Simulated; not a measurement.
**GeNH4 (doublet): correlated methods under varied settings at a displaced geometry (v2)**

Aim: run GeNH4 (doublet) at one geometry under a spread of methods and options, and see what each costs and gives.

The runs use an electronic-structure code, Gaussian basis; the settings change from run to run.

21 further runs of the same task are left out: 1 for a known fault of the program, 6 that didn't finish, 14 set aside as unsound or not needed. Runs told in other sessions of the task aren't counted.

## Step 1: The geometry

The geometry is a PBE0/def2-TZVP stationary point (not a proven minimum) with its atoms shifted at random (size 0.100 Å). No spin-orbit coupling is included. The filled d shell of Ge may be among the frozen orbitals whatever the setting's name suggests.

6 atoms, charge 0, spin multiplicity 2.

Atoms are counted from 1 here; the program's logs count them from 0.

Bond lengths: Ge1–N2 1.854 Å, Ge1–H3 1.577 Å, Ge1–H4 1.626 Å, N2–H5 0.997 Å, N2–H6 1.188 Å. Angles: N2–Ge1–H3 102.0°, N2–Ge1–H4 103.3°, H3–Ge1–H4 108.8°, Ge1–N2–H5 119.4°, Ge1–N2–H6 111.7°, H5–N2–H6 96.4°.

## Step 2: BCCD/6-31G

File in.yaml:

```yaml
crystal:
  periodic: [false, false, false]
  atoms:
    - {symbol: Ge, position_ang: [0.068849, 0.001819, 0.322990]}
    - {symbol: N, position_ang: [-0.280457, 0.010193, -1.498133]}
    - {symbol: H, position_ang: [-0.752981, 1.251777, 0.820617]}
    - {symbol: H, position_ang: [-0.669872, -1.351510, 0.838831]}
    - {symbol: H, position_ang: [0.112435, 0.727721, -2.068488]}
    - {symbol: H, position_ang: [0.245966, -0.900726, -2.049522]}
basis:
  gaussian: {orbitals: 6-31G}
magnetization: {spin_polarized: true, initial_magnetization: 1}
hamiltonian: {xc: {name: PBE0}}
correlation: {method: bccd, electrons: valence}
output: {forces: true}
```

The run is started by

```console
$ dft run in.yaml --threads 1 --pin off --events-out ev --progress --plain --max-ram 2393MiB
```

The log of the run (excerpt; [...] marks lines left out):

```text
Functional definition: PBE0
  name "PBE0"
  cite "Adamo & Barone, J. Chem. Phys. 110, 6158 (1999) doi:10.1063/1.478522"
  cite "Perdew, Burke & Ernzerhof, Phys. Rev. Lett. 77, 3865 (1996) doi:10.1103/PhysRevLett.77.3865"
  parent pbe
[...]
511 factors; integrals over basis functions are off by at most 4.0e-4 eV
[...]
mean field -58052.63868125 eV, -2133.3951220443 hartree, gradient 4.7e-6 eV, S^2 0.752426; 1 other end points of the search recorded, 0 dependent functions left out
10 core orbitals not correlated: weight in the atoms' cores, before any rotation towards them, 1.000 or more for the frozen orbitals, at most 0.000 for the correlated occupied ones
reference -58006.38916983 eV, -2131.6954838484 hartree; 12, 11 occupied and 24, 25 virtual orbitals, 511 factors
second order -9.23006798 eV of doubles, -0.25884058 eV of singles
cycle   1  -9.08643449 eV  change    3.9e-1 eV  update   7.9e-2
[...]
cycle  13  -9.48476986 eV  change   -1.4e-6 eV  update   1.5e-6
[...]
Total energy: -58015.87393969 eV, -2132.0440427118 hartree
Atom 0 at     0.068849     0.001819     0.322990 Å, force    -0.873742    -0.398148     0.796541 eV/Å
Atom 1 at    -0.280457     0.010193    -1.498133 Å, force     2.509775    -4.229326    -2.358387 eV/Å
Atom 2 at    -0.752981     1.251777     0.820617 Å, force     0.180701    -0.011918     0.149356 eV/Å
Atom 3 at    -0.669872    -1.351510     0.838831 Å, force     0.453125     0.549153    -0.141771 eV/Å
Atom 4 at     0.112435     0.727721    -2.068488 Å, force    -0.065808     1.728133    -0.438123 eV/Å
Atom 5 at     0.245966    -0.900726    -2.049522 Å, force    -2.204051     2.362105     1.992383 eV/Å
Dipole moment:     0.398018     0.024429    -0.146655 e Å
```

Wall time 16 s (1 thread of Arm Neoverse N1, shared host).

From the report: ⟨S²⟩ of the determinant 0.752 (pure doublet: 0.75); correlation -9.4848 eV; largest double amplitude 0.04.

## Step 3: HF (UHF)/STO-3G

in.yaml, as its differences from that of step 2:

```diff
@@ -10,6 +10,6 @@
 basis:
-  gaussian: {orbitals: 6-31G}
+  gaussian: {orbitals: STO-3G}
 magnetization: {spin_polarized: true, initial_magnetization: 1}
-hamiltonian: {xc: {name: PBE0}}
-correlation: {method: bccd, electrons: valence}
-output: {forces: true}
+hamiltonian: {xc: hf}
+accuracy: high
+output: {orbitals: {seedname: orbitals}}
```

The command is unchanged.

The log of the run:

```text
Functional definition: HF
  name "HF"
  cite "Fock, Z. Phys. 61, 126 (1930) doi:10.1007/BF01340294"
  parent pbe
  exchange = exact_x
  correlation = 0
402 factors; integrals over basis functions are off by at most 5.8e-9 eV
mean field evaluation 1: about -57353.7861 eV, gradient 8.5e0 eV
mean field evaluation 2: about -57353.8411 eV, gradient 8.5e0 eV
mean field evaluation 4: about -57354.5344 eV, gradient 1.3e0 eV
mean field evaluation 8: about -57354.5711 eV, gradient 6.6e-4 eV
mean field -57354.57054312 eV, -2107.7415911354 hartree, gradient 2.9e-8 eV, S^2 0.753252; 0 other end points of the search recorded, 0 dependent functions left out
reference -57354.57054312 eV, -2107.7415911354 hartree; 22, 21 occupied and 5, 6 virtual orbitals, 402 factors
Total energy: -57354.57054312 eV, -2107.7415911354 hartree
```

Run time: 0.42 s. Hardware: 1 thread of Arm Neoverse N1, shared host.

From the report: ⟨S²⟩ of the determinant 0.753 (pure doublet: 0.75).

## Step 4: CCSD on UHF/6-31G*

in.yaml, as its differences from that of step 3:

```diff
@@ -10,6 +10,5 @@
 basis:
-  gaussian: {orbitals: STO-3G}
+  gaussian: {orbitals: "6-31G*"}
 magnetization: {spin_polarized: true, initial_magnetization: 1}
-hamiltonian: {xc: hf}
-accuracy: high
-output: {orbitals: {seedname: orbitals}}
+correlation: {method: ccsd, electrons: outside_noble_gas, diis_vectors: 4}
+output: {forces: true}
```

The command is unchanged.

The log of the run (excerpt; [...] marks lines left out):

```text
Functional definition: HF
  name "HF"
  cite "Fock, Z. Phys. 61, 126 (1930) doi:10.1007/BF01340294"
  parent pbe
[...]
574 factors; integrals over basis functions are off by at most 6.7e-4 eV
[...]
mean field -58008.90935357 eV, -2131.7880988929 hartree, gradient 1.7e-6 eV, S^2 0.758339; 0 other end points of the search recorded, 0 dependent functions left out
15 core orbitals not correlated: weight in the atoms' cores, before any rotation towards them, 0.998 or more for the frozen orbitals, at most 0.001 for the correlated occupied ones
reference -58008.90935357 eV, -2131.7880988929 hartree; 7, 6 occupied and 36, 37 virtual orbitals, 574 factors
second order -6.59889433 eV of doubles, -0.00000000 eV of singles
cycle   1  -7.01719869 eV  change   -4.2e-1 eV  update   7.7e-2
[...]
cycle  14  -7.37894564 eV  change    1.8e-6 eV  update   1.6e-6
[...]
Total energy: -58016.28829921 eV, -2132.0592701433 hartree
Atom 0 at     0.068849     0.001819     0.322990 Å, force    -0.577664    -0.405322     0.434770 eV/Å
Atom 1 at    -0.280457     0.010193    -1.498133 Å, force     1.831806    -4.336880    -2.442239 eV/Å
Atom 2 at    -0.752981     1.251777     0.820617 Å, force     0.138571    -0.053727     0.131071 eV/Å
Atom 3 at    -0.669872    -1.351510     0.838831 Å, force     0.424360     0.619489    -0.172796 eV/Å
Atom 4 at     0.112435     0.727721    -2.068488 Å, force     0.239770     1.471194    -0.167943 eV/Å
Atom 5 at     0.245966    -0.900726    -2.049522 Å, force    -2.056842     2.705247     2.217136 eV/Å
Dipole moment:     0.300833     0.013413    -0.185820 e Å
```

Wall time 8.5 s (1 thread of Arm Neoverse N1, shared host).

From the report: ⟨S²⟩ of the determinant 0.758 (pure doublet: 0.75); correlation -7.3789 eV; T1 0.019; largest double amplitude 0.03.

## Step 5: BCCD(T) on ROHF/6-31G*

in.yaml, as its differences from that of step 4:

```diff
@@ -10,5 +10,4 @@
 basis:
-  gaussian: {orbitals: "6-31G*"}
-magnetization: {spin_polarized: true, initial_magnetization: 1}
-correlation: {method: ccsd, electrons: outside_noble_gas, diis_vectors: 4}
-output: {forces: true}
+  gaussian: {orbitals: "6-31G*", point_charges: [{charge: -0.50, position_ang: [3.745, 0.655, -0.201]}]}
+magnetization: {spin_polarized: false, initial_magnetization: 1}
+correlation: {method: bccd_t, electrons: outside_noble_gas}
```

Launched as before.

The log of the run (excerpt; [...] marks lines left out):

```text
Functional definition: HF
  name "HF"
  cite "Fock, Z. Phys. 61, 126 (1930) doi:10.1007/BF01340294"
  parent pbe
[...]
574 factors; integrals over basis functions are off by at most 6.7e-4 eV
[...]
mean field -58008.96631022 eV, -2131.7901920111 hartree, gradient 1.8e-6 eV, S^2 0.750000; 0 other end points of the search recorded, 0 dependent functions left out
15 core orbitals not correlated: weight in the atoms' cores, before any rotation towards them, 0.998 or more for the frozen orbitals, at most 0.001 for the correlated occupied ones
reference -58008.96631022 eV, -2131.7901920111 hartree; 7, 6 occupied and 36, 37 virtual orbitals, 574 factors
second order -6.57342623 eV of doubles, -0.02855563 eV of singles
cycle   1  -7.04292966 eV  change   -4.4e-1 eV  update   7.7e-2
[...]
cycle  12  -7.37001896 eV  change    8.8e-7 eV  update   6.2e-6
perturbative correction -0.20440720 eV, -0.0075118260 hartree
Total energy: -58016.54073638 eV, -2132.0685470382 hartree
```

Run time: 4.7 s. Hardware: 1 thread of Arm Neoverse N1, shared host.

From the report: correlation -7.5744 eV; largest double amplitude 0.04.

## Step 6: HF (UHF)/cc-pVDZ

in.yaml, as its differences from that of step 5:

```diff
@@ -10,4 +10,6 @@
 basis:
-  gaussian: {orbitals: "6-31G*", point_charges: [{charge: -0.50, position_ang: [3.745, 0.655, -0.201]}]}
-magnetization: {spin_polarized: false, initial_magnetization: 1}
-correlation: {method: bccd_t, electrons: outside_noble_gas}
+  gaussian: {orbitals: cc-pVDZ}
+magnetization: {spin_polarized: true, initial_magnetization: 1}
+hamiltonian: {xc: hf}
+scf: {lower_state_search: off}
+output: {orbitals: {seedname: orbitals}}
```

Same command.

The log of the run:

```text
Functional definition: HF
  name "HF"
  cite "Fock, Z. Phys. 61, 126 (1930) doi:10.1007/BF01340294"
  parent pbe
  exchange = exact_x
  correlation = 0
these checks for a lower state are left out or cut short: stability, starts, cluster_reference, orbital_swaps, neighbouring_geometries, increment
636 factors; integrals over basis functions are off by at most 1.1e-3 eV
mean field evaluation 1: about -58014.2578 eV, gradient 1.9e1 eV
mean field evaluation 2: about -58014.2604 eV, gradient 1.9e1 eV
mean field evaluation 4: about -58016.1901 eV, gradient 2.0e0 eV
mean field evaluation 8: about -58016.2471 eV, gradient 4.0e-2 eV
mean field -58016.24716091 eV, -2132.0577583386 hartree, gradient 2.8e-6 eV, S^2 0.758697; 0 other end points of the search recorded, 0 dependent functions left out
reference -58016.24716091 eV, -2132.0577583386 hartree; 22, 21 occupied and 39, 40 virtual orbitals, 636 factors
Total energy: -58016.24716091 eV, -2132.0577583386 hartree
Checks for a lower state left out: stability, starts, cluster_reference, orbital_swaps, neighbouring_geometries, increment
```

It took 1.2 s on 1 thread of Arm Neoverse N1, shared host.

From the report: ⟨S²⟩ of the determinant 0.759 (pure doublet: 0.75).

## Step 7: All runs side by side

Where basis and cores are those of an earlier UCCSDT(Q)/cc-pVDZ run (-58024.6045 eV), and the records show the same count of frozen orbitals and kind of state, the miss against it is given; a blank cell means that this couldn't be shown.

| level | correlated | functions | energy (eV) | from UCCSDT(Q) (meV) | time |
| --- | --- | --- | --- | --- | --- |
| BCCD/6-31G (on PBE0 orbitals) | valence | 46 | -58015.8739 |  | 16 s |
| HF (UHF)/STO-3G |  | 27 | -57354.5705 |  | 0.42 s |
| CCSD on UHF/6-31G* | outside noble gas | 58 | -58016.2883 |  | 8.5 s |
| BCCD(T) on ROHF/6-31G* (beside a point charge) | outside noble gas | 58 | -58016.5407 |  | 4.7 s |
| HF (UHF)/cc-pVDZ |  | 61 | -58016.2472 | 8357.4 | 1.2 s |

## Step 8: What came out

```
quantity                                value
    runs                                    5
quickest              HF (UHF)/STO-3G, 0.42 s
 slowest  BCCD/6-31G (on PBE0 orbitals), 16 s
```

What this shows: Total energies in different bases, with other cores or another treatment of relativity can't be set against each other. «valence» and «outside noble gas» are the program's key words; the logs give how many orbitals each freezes, and for Ga to Kr the 3d shell needn't follow the word's plain sense. BCCD/6-31G (on PBE0 orbitals) took 38 times as long as HF (UHF)/STO-3G; the jobs differ in more than the method. Hartree-Fock, CASSCF and CASCI lack dynamic correlation by design.
